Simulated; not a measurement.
# BaLiF3 (Pm-3m): cell relaxations under several functionals from a Python script

A script is to give cell relaxations under several functionals; the system is BaLiF3 (Pm-3m).

Program: an electronic-structure code through its Python package. The levels of theory stand in the script. These are calculated values, not measurements.

## (1) Starting point

It takes space group Pm-3m (No. 221, cubic). Conventional cell: a = 3.989 Å, b = 3.989 Å, c = 3.989 Å, α = 90.00°, β = 90.00°, γ = 90.00°. Ba (site symmetry m-3m) has 12 F at 2.82 Å in its first shell of neighbours. Around Li (site symmetry m-3m) lie 6 F at 1.99 Å. F (site symmetry 4/mmm) has 2 Li at 1.99 Å and 4 Ba at 2.82 Å in its first shell of neighbours.

The script holds or builds the structure itself.

## (2) The script

File lattice_balif3.py:

```python
# -*- coding: utf-8 -*-
"""Relaxed cell of BaLiF3 under several functionals."""

import dft
import numpy as np

def edges_and_angles(cell):
    cell = np.asarray(cell)
    a, b, c = np.linalg.norm(cell, axis=1)
    cosines = cell[1] @ cell[2] / (b * c), cell[0] @ cell[2] / (a * c), cell[0] @ cell[1] / (a * b)
    return (a, b, c, *np.degrees(np.arccos(cosines)))


def main():
    cell = (
        dft.Lattice.from_parameters(3.988582, 3.988582, 3.988582, alpha=90.0, beta=90.0, gamma=90.0)
        .atom("Ba", (0.0, 0.0, 0.0))
        .atom("Li", (0.5, 0.5, 0.5))
        .atom("F", (0.0, 0.5, 0.5))
        .atom("F", (0.5, 0.5, 0.0))
        .atom("F", (0.5, 0.0, 0.5))
    )

    calculation = cell.calculation().kpoints(6).occupations("fixed").relax(cell=True, force_tolerance=0.05, max_steps=100)

    levels = [("pbesol", "d3bj"), ("pbesol", "none"), ("lda", "none")]
    print("level            a       b       c    alpha   beta  gamma  V/atom  steps")
    for name, dispersion in levels:
        seen = []
        run = calculation.functional(name, dispersion=dispersion).session().plan()
        outcome = run.execute(on_event=lambda e: seen.append(e) if e["event"] == "relax_step" else None)
        cell = outcome.lattice.cell_ang
        label = name if dispersion == "none" else f"{name}+{dispersion}"
        print("{:13s} {:7.4f} {:7.4f} {:7.4f} {:6.2f} {:6.2f} {:6.2f}".format(label, *edges_and_angles(cell)), f"{abs(np.linalg.det(cell)) / len(outcome.lattice.sites):7.3f} {len(seen):5d}")


if __name__ == "__main__":
    main()
```

## (3) The calls as engine input

The package turns the script's settings into the engine's input (first run):

```yaml
crystal:
  lattice:
    a: 3.988582
    b: 3.988582
    c: 3.988582
    alpha: 90.0
    beta: 90.0
    gamma: 90.0
  atoms:
    - { symbol: Ba, position: [0.0, 0.0, 0.0] }
    - { symbol: Li, position: [0.5, 0.5, 0.5] }
    - { symbol: F, position: [0.0, 0.5, 0.5] }
    - { symbol: F, position: [0.5, 0.5, 0.0] }
    - { symbol: F, position: [0.5, 0.0, 0.5] }
kpoints:
  mp_grid:
    grid: [6, 6, 6]
hamiltonian:
  xc: pbesol
  dispersion: d3bj
scf:
  occupations:
    method: fixed
relax:
  f_tol: 0.05
  max_steps: 100
  cell: {}
```

## (4) Running it

Launch:

```
> python lattice_balif3.py
```

Output:

```text
level            a       b       c    alpha   beta  gamma  V/atom  steps
DeckWarning: basis.ecutwfc = 420 eV, auto-derived from the records' recommended cutoffs: set by Ba (normal level)
pbesol+d3bj    3.9207  3.9207  3.9207  90.00  90.00  90.00  12.053     6
pbesol         3.9586  3.9586  3.9586  90.00  90.00  90.00  12.407     5
lda            3.8880  3.8880  3.8880  90.00  90.00  90.00  11.755     6
```

(Warnings from the package without file and line.)

Wall time 30 s (1 thread of Arm Neoverse V1, shared host); peak memory 0.42 GiB.

## (5) What changed from run to run

The engine's inputs for the other runs:

Run 2, against run 1:

```diff
@@ -20 +20 @@
-  dispersion: d3bj
+  dispersion: none
```

Run 3, against run 1:

```diff
@@ -19,2 +19,2 @@
-  xc: pbesol
-  dispersion: d3bj
+  xc: lda
+  dispersion: none
```

## (6) The runs side by side

From the records of these 3 runs:

```csv
run,functional,dispersion,energy (eV/atom),final volume (Å³/atom),pressure (GPa),gap on the mesh (eV),SCF cycles in all,CPU time (s)
1,pbesol,d3bj,-1695.4063,12.05,-0.02,6.65,30,10
2,pbesol,none,-1695.2337,12.41,-0.01,6.62,27,8.6
3,lda,none,-1674.4355,11.75,-0.02,6.67,31,10
```

Totals hang on method, basis and potentials, so only like runs compare.

## (7) How the relaxation of run 1 went

Relaxation path:

| step | energy from step 1 (eV/cell) | largest force component (eV/Å) | pressure (GPa) | volume (Å³) |
| --- | --- | --- | --- | --- |
| 1 | 0.0000 | 0.0000 | -3.87 | 63.45 |
| 2 | -0.0489 | 0.0000 | -0.06 | 60.53 |
| 3 | -0.0491 | 0.0000 | 0.00 | 60.48 |
| 4 | -0.0404 | 0.0000 | -0.31 | 60.48 |
| 5 | -0.0414 | 0.0000 | 0.00 | 60.27 |
| 6 | -0.0407 | 0.0000 | -0.02 | 60.27 |

Step 1 is the start. Steps 4, 6 each repeat the geometry before them on a plane-wave basis chosen anew, so the energy can jump there without any move.

|  | before | after | change |
| --- | --- | --- | --- |
| a (Å) | 3.989 | 3.921 | -1.7 % |
| b (Å) | 3.989 | 3.921 | -1.7 % |
| c (Å) | 3.989 | 3.921 | -1.7 % |
| volume (Å³/atom) | 12.69 | 12.05 | -5.0 % |
| shortest distance (Å) | 1.994 | 1.960 | -1.7 % |
| space group (0.01 Å) | Pm-3m | Pm-3m | same |

Forces and stress were held to the start's 48 operations: a distortion of lower symmetry was not tested.

## (8) Path of the relaxation of run 3

Relaxation path:

| step | E - E(step 1) (eV/cell) | largest force component (eV/Å) | pressure (GPa) | volume (Å³) |
| --- | --- | --- | --- | --- |
| 1 | 0.0000 | 0.0000 | -5.98 | 63.45 |
| 2 | -0.1091 | 0.0000 | 0.19 | 58.97 |
| 3 | -0.1085 | 0.0000 | -0.02 | 59.10 |
| 4 | -0.0938 | 0.0000 | -0.53 | 59.10 |
| 5 | -0.0960 | 0.0000 | 0.01 | 58.77 |
| 6 | -0.0944 | 0.0000 | -0.02 | 58.77 |

Step 1 is the start. Steps 4, 6 each repeat the geometry before them on a plane-wave basis chosen anew, so the energy can jump there without any move.

|  | before | after | change |
| --- | --- | --- | --- |
| a (Å) | 3.989 | 3.888 | -2.5 % |
| b (Å) | 3.989 | 3.888 | -2.5 % |
| c (Å) | 3.989 | 3.888 | -2.5 % |
| volume (Å³/atom) | 12.69 | 11.75 | -7.4 % |
| shortest distance (Å) | 1.994 | 1.944 | -2.5 % |
| space group (0.01 Å) | Pm-3m | Pm-3m | same |

The run keeps the 48 symmetry operations of the start, so it could not have lowered the symmetry.

## (9) Summary of results

```
       quantity                                  value
  runs compared                                      3
 relaxed volume  11.75 (lda) to 12.41 Å³/atom (pbesol)
gap on the mesh        6.62 (run 2) to 6.67 eV (run 3)
```

**Reading.** From smallest to largest: LDA (11.75 Å³ an atom, -7.4 % against the start), PBEsol+D3BJ (12.05 Å³ an atom, -5.0 % against the start) and PBEsol (12.41 Å³ an atom, -2.2 % against the start). The spread is 5.5 % in volume. In run 1, over 3 moves the cell shrank by 5.0 % in volume, and the space group stayed Pm-3m. In run 3, over 3 moves the cell shrank by 7.4 % in volume, and the space group stayed Pm-3m. Forces vanish by symmetry, so the ions can't move, and the end may be a saddle. This cell is a computed structure, which may not be the phase found in nature.
